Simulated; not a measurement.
**LiTi24O48 defect cell: relaxing the atoms**

The task, for LiTi24O48 defect cell: 2 runs in a chain (relaxing the atoms).

Method: DFT PBEsol, scalar-relativistic, plane waves, PAW.

## 1. The system as given

It takes space group P2/m (No. 10, monoclinic). Conventional cell: a = 9.184 Å, b = 8.872 Å, c = 9.184 Å, α = 90.00°, β = 90.00°, γ = 90.00°. Ti (site symmetry 1) is surrounded by 6 O at 1.95 to 1.98 Å. Ti (site symmetry m) has 6 O at 1.95 to 1.98 Å as nearest neighbours. Only part of the 25 independent sites is listed.

The input asks for a charge of +1 e on the cell.

As a file:

```
CELL_PARAMETERS angstrom
9.18440 0.00000 0.00000
0.00000 9.18440 0.00000
0.00000 0.00000 8.87220
ATOMIC_POSITIONS crystal
Ti 0.00000 0.00000 0.00000
Ti 0.00000 0.00000 0.33333
Ti 0.00000 0.00000 0.66667
Ti 0.00000 0.50000 0.00000
Ti 0.00000 0.50000 0.33333
Ti 0.00000 0.50000 0.66667
Ti 0.50000 0.00000 0.00000
Ti 0.50000 0.00000 0.33333
Ti 0.50000 0.00000 0.66667
Ti 0.50000 0.50000 0.00000
Ti 0.50000 0.50000 0.33333
Ti 0.50000 0.50000 0.66667
Ti 0.25000 0.25000 0.16667
Ti 0.25000 0.25000 0.50000
Ti 0.25000 0.25000 0.83333
Ti 0.25000 0.75000 0.16667
Ti 0.25000 0.75000 0.50000
Ti 0.25000 0.75000 0.83333
Ti 0.75000 0.25000 0.16667
Ti 0.75000 0.25000 0.50000
Ti 0.75000 0.25000 0.83333
Ti 0.75000 0.75000 0.16667
Ti 0.75000 0.75000 0.50000
Ti 0.75000 0.75000 0.83333
O 0.15248 0.15248 0.00000
O 0.15248 0.15248 0.33333
O 0.15248 0.15248 0.66667
O 0.15248 0.65248 0.00000
O 0.15248 0.65248 0.33333
O 0.15248 0.65248 0.66667
O 0.65248 0.15248 0.00000
O 0.65248 0.15248 0.33333
O 0.65248 0.15248 0.66667
O 0.65248 0.65248 0.00000
O 0.65248 0.65248 0.33333
O 0.65248 0.65248 0.66667
O 0.09752 0.40248 0.16667
O 0.09752 0.40248 0.50000
O 0.09752 0.40248 0.83333
O 0.09752 0.90248 0.16667
O 0.09752 0.90248 0.50000
O 0.09752 0.90248 0.83333
O 0.59752 0.40248 0.16667
O 0.59752 0.40248 0.50000
O 0.59752 0.40248 0.83333
O 0.59752 0.90248 0.16667
O 0.59752 0.90248 0.50000
O 0.59752 0.90248 0.83333
O 0.34752 0.34752 0.00000
O 0.34752 0.34752 0.33333
O 0.34752 0.34752 0.66667
O 0.34752 0.84752 0.00000
O 0.34752 0.84752 0.33333
O 0.34752 0.84752 0.66667
O 0.84752 0.34752 0.00000
O 0.84752 0.34752 0.33333
O 0.84752 0.34752 0.66667
O 0.84752 0.84752 0.00000
O 0.84752 0.84752 0.33333
O 0.84752 0.84752 0.66667
O 0.40248 0.09752 0.16667
O 0.40248 0.09752 0.50000
O 0.40248 0.09752 0.83333
O 0.40248 0.59752 0.16667
O 0.40248 0.59752 0.50000
O 0.40248 0.59752 0.83333
O 0.90248 0.09752 0.16667
O 0.90248 0.09752 0.50000
O 0.90248 0.09752 0.83333
O 0.90248 0.59752 0.16667
O 0.90248 0.59752 0.50000
O 0.90248 0.59752 0.83333
Li 0.25000 0.00000 0.16667
```

The structure rests on a cell from the Crystallography Open Database, changed: Li added.

## 2. Relaxing the atoms: LiTi24O48 defect cell, no spin, charge +1

The input, input.yaml:

```yaml
crystal:
  lattice:
    - [9.1844, 0.0, 0.0]
    - [0.0, 9.1844, 0.0]
    - [0.0, 0.0, 8.8722]
  atoms:
    - { symbol: Ti, position: [0.0, 0.0, 0.0] }
    - { symbol: Ti, position: [0.0, 0.0, 0.3333333333] }
    - { symbol: Ti, position: [0.0, 0.0, 0.6666666667] }
    - { symbol: Ti, position: [0.0, 0.5, 0.0] }
    - { symbol: Ti, position: [0.0, 0.5, 0.3333333333] }
    - { symbol: Ti, position: [0.0, 0.5, 0.6666666667] }
    - { symbol: Ti, position: [0.5, 0.0, 0.0] }
    - { symbol: Ti, position: [0.5, 0.0, 0.3333333333] }
    - { symbol: Ti, position: [0.5, 0.0, 0.6666666667] }
    - { symbol: Ti, position: [0.5, 0.5, 0.0] }
    - { symbol: Ti, position: [0.5, 0.5, 0.3333333333] }
    - { symbol: Ti, position: [0.5, 0.5, 0.6666666667] }
    - { symbol: Ti, position: [0.25, 0.25, 0.1666666667] }
    - { symbol: Ti, position: [0.25, 0.25, 0.5] }
    - { symbol: Ti, position: [0.25, 0.25, 0.8333333333] }
    - { symbol: Ti, position: [0.25, 0.75, 0.1666666667] }
    - { symbol: Ti, position: [0.25, 0.75, 0.5] }
    - { symbol: Ti, position: [0.25, 0.75, 0.8333333333] }
    - { symbol: Ti, position: [0.75, 0.25, 0.1666666667] }
    - { symbol: Ti, position: [0.75, 0.25, 0.5] }
    - { symbol: Ti, position: [0.75, 0.25, 0.8333333333] }
    - { symbol: Ti, position: [0.75, 0.75, 0.1666666667] }
    - { symbol: Ti, position: [0.75, 0.75, 0.5] }
    - { symbol: Ti, position: [0.75, 0.75, 0.8333333333] }
    - { symbol: O, position: [0.15248, 0.15248, 0.0] }
    - { symbol: O, position: [0.15248, 0.15248, 0.3333333333] }
    - { symbol: O, position: [0.15248, 0.15248, 0.6666666667] }
    - { symbol: O, position: [0.15248, 0.65248, 0.0] }
    - { symbol: O, position: [0.15248, 0.65248, 0.3333333333] }
    - { symbol: O, position: [0.15248, 0.65248, 0.6666666667] }
    - { symbol: O, position: [0.65248, 0.15248, 0.0] }
    - { symbol: O, position: [0.65248, 0.15248, 0.3333333333] }
    - { symbol: O, position: [0.65248, 0.15248, 0.6666666667] }
    - { symbol: O, position: [0.65248, 0.65248, 0.0] }
    - { symbol: O, position: [0.65248, 0.65248, 0.3333333333] }
    - { symbol: O, position: [0.65248, 0.65248, 0.6666666667] }
    - { symbol: O, position: [0.09752, 0.40248, 0.1666666667] }
    - { symbol: O, position: [0.09752, 0.40248, 0.5] }
    - { symbol: O, position: [0.09752, 0.40248, 0.8333333333] }
    - { symbol: O, position: [0.09752, 0.90248, 0.1666666667] }
    - { symbol: O, position: [0.09752, 0.90248, 0.5] }
    - { symbol: O, position: [0.09752, 0.90248, 0.8333333333] }
    - { symbol: O, position: [0.59752, 0.40248, 0.1666666667] }
    - { symbol: O, position: [0.59752, 0.40248, 0.5] }
    - { symbol: O, position: [0.59752, 0.40248, 0.8333333333] }
    - { symbol: O, position: [0.59752, 0.90248, 0.1666666667] }
    - { symbol: O, position: [0.59752, 0.90248, 0.5] }
    - { symbol: O, position: [0.59752, 0.90248, 0.8333333333] }
    - { symbol: O, position: [0.34752, 0.34752, 0.0] }
    - { symbol: O, position: [0.34752, 0.34752, 0.3333333333] }
    - { symbol: O, position: [0.34752, 0.34752, 0.6666666667] }
    - { symbol: O, position: [0.34752, 0.84752, 0.0] }
    - { symbol: O, position: [0.34752, 0.84752, 0.3333333333] }
    - { symbol: O, position: [0.34752, 0.84752, 0.6666666667] }
    - { symbol: O, position: [0.84752, 0.34752, 0.0] }
    - { symbol: O, position: [0.84752, 0.34752, 0.3333333333] }
    - { symbol: O, position: [0.84752, 0.34752, 0.6666666667] }
    - { symbol: O, position: [0.84752, 0.84752, 0.0] }
    - { symbol: O, position: [0.84752, 0.84752, 0.3333333333] }
    - { symbol: O, position: [0.84752, 0.84752, 0.6666666667] }
    - { symbol: O, position: [0.40248, 0.09752, 0.1666666667] }
    - { symbol: O, position: [0.40248, 0.09752, 0.5] }
    - { symbol: O, position: [0.40248, 0.09752, 0.8333333333] }
    - { symbol: O, position: [0.40248, 0.59752, 0.1666666667] }
    - { symbol: O, position: [0.40248, 0.59752, 0.5] }
    - { symbol: O, position: [0.40248, 0.59752, 0.8333333333] }
    - { symbol: O, position: [0.90248, 0.09752, 0.1666666667] }
    - { symbol: O, position: [0.90248, 0.09752, 0.5] }
    - { symbol: O, position: [0.90248, 0.09752, 0.8333333333] }
    - { symbol: O, position: [0.90248, 0.59752, 0.1666666667] }
    - { symbol: O, position: [0.90248, 0.59752, 0.5] }
    - { symbol: O, position: [0.90248, 0.59752, 0.8333333333] }
    - { symbol: Li, position: [0.25, 0.0, 0.1666666667] }
total_charge: 1
scf:
  occupations: { method: gaussian, width: 0.02 }
output:
  forces: true
  stress: false
  eigenvalues: true
hamiltonian:
  xc: pbesol
kpoints:
  mp_grid: { grid: [1, 1, 1] }
relax:
  f_tol: 0.02
  adjacent_minimum: "off"
```

The run is started by

```bash
> dft run input.yaml --threads 4 --pin off --max-ram 12288MiB --backend cpu --events-out ev --progress --plain --runs-dir out
```

The log of the run:

```text
Warning: RAYON_NUM_THREADS=4 ignored (pool sized by the plan → 4); use --threads N
Engine: dft, aarch64-unknown-linux-gnu
Pseudopotentials: kind: paw
Pseudopotential: Ti, paw, valence charge 12, recommended cutoff 420 eV (normal), Ti.paw
Pseudopotential: O, paw, valence charge 6, recommended cutoff 420 eV (normal), O.paw
Pseudopotential: Li, paw, valence charge 3, recommended cutoff 420 eV (normal), Li.paw
Functional definition: PBEsol
  exchange = pbesol_x
  correlation = pbesol_c
Crystal: 73 atoms, lattice volume = 748.398 Å³
Basis set: ecut = 420 eV, 14665 PW (Γ), exchange–correlation on 128×128×120 points (8 copies of the dense FFT grid, shifted against one another)
Bands: 362, of which v1, the nominal top of the filled ones, is band 289 counted from 1 (288 counted from 0)
Symmetry: 4 space group operations
Space group: P2/m (ITA 10), of the structure as read, at distance tolerance 9.1e-5 Å
k-points: 1
Non-local potential: Ti, projectors of the file, l = 0: 3, l = 1: 2, l = 2: 3, l = 3: 1
Non-local potential: O, projectors of the file, l = 0: 2, l = 1: 2, l = 2: 1
Non-local potential: Li, projectors of the file, l = 0: 3, l = 1: 2, l = 2: 1
PAW form: soft (Blöchl's): semilocal exchange-correlation on the pseudo side does not see the compensation charge
PAW frozen core: Ti, regenerated for the run's functional, and the local potential with it (the file was generated under x = pbe(κ = 0.804, μ = 0.2195149727645171), c = pbe(β = 0.06672455060314922))
PAW frozen core: O, regenerated for the run's functional, and the local potential with it (the file was generated under x = pbe(κ = 0.804, μ = 0.2195149727645171), c = pbe(β = 0.06672455060314922))
PAW one-centre angular grid: Ti, 590 points (default); XC on 64 Gauss nodes
PAW one-centre angular grid: O, 110 points (default); XC on 64 Gauss nodes
PAW one-centre angular grid: Li, 110 points (default); XC on 64 Gauss nodes
Initial density: superposition of atomic densities (neutral atoms scaled as one to the charged cell's electrons: chi_scale 0, normalization atom), corrected by the library's trained network
Initial wavefunctions: pseudopotential atomic-orbital guess
Functional: x = pbesol(κ = 0.804, μ = 0.12345679012345678), c = pbesol(β = 0.046)
SCF iter   1: F=—  HF=-86608.791166 eV  |F-HF|=—  |Δ(HF+E_count)|=         —  Δρ=1.64e-2  dr2=1.75e0  ethr=1.77e-3  ⟨swp⟩=4.0  Hψ=1327  notcnv=0  defer=15
preconditioner: auto → Resta (q_TF=auto, 2.613 Å⁻¹)  ε∞=9.2  [insulator: Δε(μ)=1.622 eV  Ē_g=9.312 eV  σ=0.020 eV  W_gap=1.00  n_scr=234 (ndim 8)  ℏωp=26.6 eV  f_vac=0.017  D(μ)=0.00/eV (n_scr^D=0)  ε∞_Penn≈9.2]
SCF iter   2: F=—  HF=-86608.517424 eV  |F-HF|=—  |Δ(HF+E_count)|=   2.74e-1  Δρ=7.75e-3  dr2=3.99e-1  ethr=3.03e-4  ⟨swp⟩=2.0  Hψ=567  notcnv=0  defer=69
SCF iter   3: F=—  HF=-86608.451056 eV  |F-HF|=—  |Δ(HF+E_count)|=   6.64e-2  Δρ=2.23e-3  dr2=2.68e-2  ethr=6.90e-5  ⟨swp⟩=4.0  Hψ=443  notcnv=0  defer=69
SCF iter   4: F=—  HF=-86608.448929 eV  |F-HF|=—  |Δ(HF+E_count)|=   2.13e-3  Δρ=5.21e-4  dr2=1.58e-3  ethr=4.64e-6  ⟨swp⟩=4.0  Hψ=588  notcnv=0  defer=69
SCF iter   5: F=—  HF=-86608.448581 eV  |F-HF|=—  |Δ(HF+E_count)|=   3.48e-4  Δρ=3.48e-4  dr2=7.72e-4  ethr=2.73e-7  ⟨swp⟩=2.0  Hψ=554  notcnv=0  defer=69
SCF iter   6: F=—  HF=-86608.448448 eV  |F-HF|=—  |Δ(HF+E_count)|=   1.33e-4  Δρ=6.47e-5  dr2=3.44e-5  ethr=1.33e-7  ⟨swp⟩=2.0  Hψ=485  notcnv=0  defer=69
SCF iter   7: F=—  HF=-86608.448459 eV  |F-HF|=—  |Δ(HF+E_count)|=   1.09e-5  Δρ=4.25e-5  dr2=1.44e-5  ethr=1.73e-9  ⟨swp⟩=10.0  Hψ=1598  notcnv=0
SCF iter   8: F=-86608.448456 eV  HF=-86608.448458 eV  |F-HF|=1.68e-6  |Δ(HF+E_count)|=   1.16e-6  Δρ=1.74e-5  dr2=2.30e-6  ethr=1.73e-9  ⟨swp⟩=5.0  Hψ=1146  notcnv=0
SCF 1 converged in 8 iterations: F = -86608.448456 eV  dr2 = 2.30e-6
relax step   1: F+E_penalty+E_count = -86608.44845647 eV  Δ(F+E_penalty+E_count) = +0.000e0 eV  max|allowed force component| = 3.457e0 eV/Å  Δτ_max = 0.0000 Å  (8 SCF iters, dr2 threshold 1.00e-5 eV, accepted)
[... 11 lines left out ...]
[... 132 lines left out ...]
    - { symbol: Ti, position: [0.765075021274817, 0.2501095166705391, 0.8303362680439915] }
    - { symbol: Ti, position: [0.7381221965055303, 0.7515057140204154, 0.16666666666666669] }
    - { symbol: Ti, position: [0.734924978725183, 0.749890483329461, 0.5029970652893418] }
    - { symbol: Ti, position: [0.734924978725183, 0.749890483329461, 0.8303362680439915] }
    - { symbol: O, position: [0.16027165645925537, 0.14736359053525028, 0.0095622452709643] }
    - { symbol: O, position: [0.16027165645925537, 0.14736359053525028, 0.32377108806236915] }
    - { symbol: O, position: [0.15283756946105134, 0.14858062443951617, 0.6666666666666667] }
    - { symbol: O, position: [0.15326238914677123, 0.6501025554585118, -0.00616655810978093] }
    - { symbol: O, position: [0.15326238914677123, 0.6501025554585118, 0.3394998914431142] }
    - { symbol: O, position: [0.15564195013778434, 0.6544168926349373, 0.6666666666666667] }
    - { symbol: O, position: [0.6562494916511243, 0.15248630951068595, -0.0017118757316226274] }
    - { symbol: O, position: [0.6562494916511243, 0.15248630951068595, 0.33504520906495594] }
    - { symbol: O, position: [0.6550163849716552, 0.15218714633742803, 0.6666666666666667] }
    - { symbol: O, position: [0.6533303735674919, 0.6491762900161963, 0.001253340136512727] }
    - { symbol: O, position: [0.6533303735674919, 0.6491762900161963, 0.33207999319682063] }
    - { symbol: O, position: [0.6529726000045561, 0.6510642830635017, 0.6666666666666667] }
    - { symbol: O, position: [0.09760671180590288, 0.40787624351632706, 0.16666666666666669] }
    - { symbol: O, position: [0.09416077194179442, 0.3990283392162692, 0.49874303962005] }
    - { symbol: O, position: [0.09416077194179442, 0.3990283392162692, 0.8345902937132833] }
    - { symbol: O, position: [0.08501674787278557, 0.8945094002974918, 0.16666666666666669] }
    - { symbol: O, position: [0.09630553391719118, 0.9020708420248442, 0.49886360145510433] }
    - { symbol: O, position: [0.09630553391719118, 0.9020708420248442, 0.834469731878229] }
    - { symbol: O, position: [0.596688828875508, 0.39890032054749647, 0.16666666666666669] }
    - { symbol: O, position: [0.5967670238489491, 0.40115847131262794, 0.5021063509791266] }
    - { symbol: O, position: [0.5967670238489491, 0.40115847131262794, 0.8312269823542068] }
    - { symbol: O, position: [0.5974187038670913, 0.9005910051201811, 0.16666666666666669] }
    - { symbol: O, position: [0.5943283083460972, 0.8996139651418539, 0.5000032298991096] }
    - { symbol: O, position: [0.5943283083460972, 0.8996139651418539, 0.8333301034342238] }
    - { symbol: O, position: [0.34673761085322885, 0.34989744454148813, -0.00616655810978093] }
    - { symbol: O, position: [0.34673761085322885, 0.34989744454148813, 0.3394998914431142] }
    - { symbol: O, position: [0.34435804986221563, 0.34558310736506254, 0.6666666666666667] }
    - { symbol: O, position: [0.33972834354074455, 0.8526364094647496, 0.0095622452709643] }
    - { symbol: O, position: [0.33972834354074455, 0.8526364094647496, 0.32377108806236915] }
    - { symbol: O, position: [0.34716243053894863, 0.8514193755604837, 0.6666666666666667] }
    - { symbol: O, position: [0.8466696264325081, 0.3508237099838037, 0.001253340136512727] }
    - { symbol: O, position: [0.8466696264325081, 0.3508237099838037, 0.33207999319682063] }
    - { symbol: O, position: [0.8470273999954439, 0.3489357169364981, 0.6666666666666667] }
    - { symbol: O, position: [0.8437505083488757, 0.8475136904893141, -0.0017118757316226274] }
    - { symbol: O, position: [0.8437505083488757, 0.8475136904893141, 0.33504520906495594] }
    - { symbol: O, position: [0.8449836150283448, 0.8478128536625721, 0.6666666666666667] }
    - { symbol: O, position: [0.41498325212721443, 0.1054905997025084, 0.16666666666666669] }
    - { symbol: O, position: [0.40369446608280884, 0.09792915797515606, 0.49886360145510433] }
    - { symbol: O, position: [0.40369446608280884, 0.09792915797515606, 0.834469731878229] }
    - { symbol: O, position: [0.4023932881940971, 0.592123756483673, 0.16666666666666669] }
    - { symbol: O, position: [0.4058392280582056, 0.600971660783731, 0.49874303962005] }
    - { symbol: O, position: [0.4058392280582056, 0.600971660783731, 0.8345902937132833] }
    - { symbol: O, position: [0.9025812961329086, 0.09940899487981887, 0.16666666666666669] }
    - { symbol: O, position: [0.905671691653903, 0.10038603485814618, 0.5000032298991096] }
    - { symbol: O, position: [0.905671691653903, 0.10038603485814618, 0.8333301034342238] }
    - { symbol: O, position: [0.9033111711244918, 0.6010996794525038, 0.16666666666666669] }
    - { symbol: O, position: [0.9032329761510512, 0.5988415286873722, 0.5021063509791266] }
    - { symbol: O, position: [0.9032329761510512, 0.5988415286873722, 0.8312269823542068] }
    - { symbol: Li, position: [0.25, -1.6931027098843648e-19, 0.16666666666666669] }
```

Run time: 3.9 min. Hardware: 4 threads of Arm Neoverse N1, shared host; peak memory 1.1 GiB.

The steps of the relaxation:

```
step  E - E(step 1) (eV/cell)  largest force component (eV/Å)
   1                   0.0000                          3.4571
   2                  -0.7997                          1.6734
   3                  -1.1250                          0.3266
   4                  -1.1657                          0.2391
   5                  -1.2871                          0.2470
   6                  -1.3187                          0.2767
   7                  -1.3659                          0.1292
   8                  -1.3966                          0.1474
   9                  -1.4118                          0.0953
  10                  -1.4701                          0.1425
  11                  -1.3013                          0.7675
  12                  -1.4865                          0.2264
  13                  -1.4900                          0.1949
  14                  -1.5016                          0.0440
  15                  -1.5033                          0.0231
  16                  -1.5033                          0.0122
```

Step 1 is the start. Step 11 was tried and not accepted.

(Part 1 of 2 ends here.)
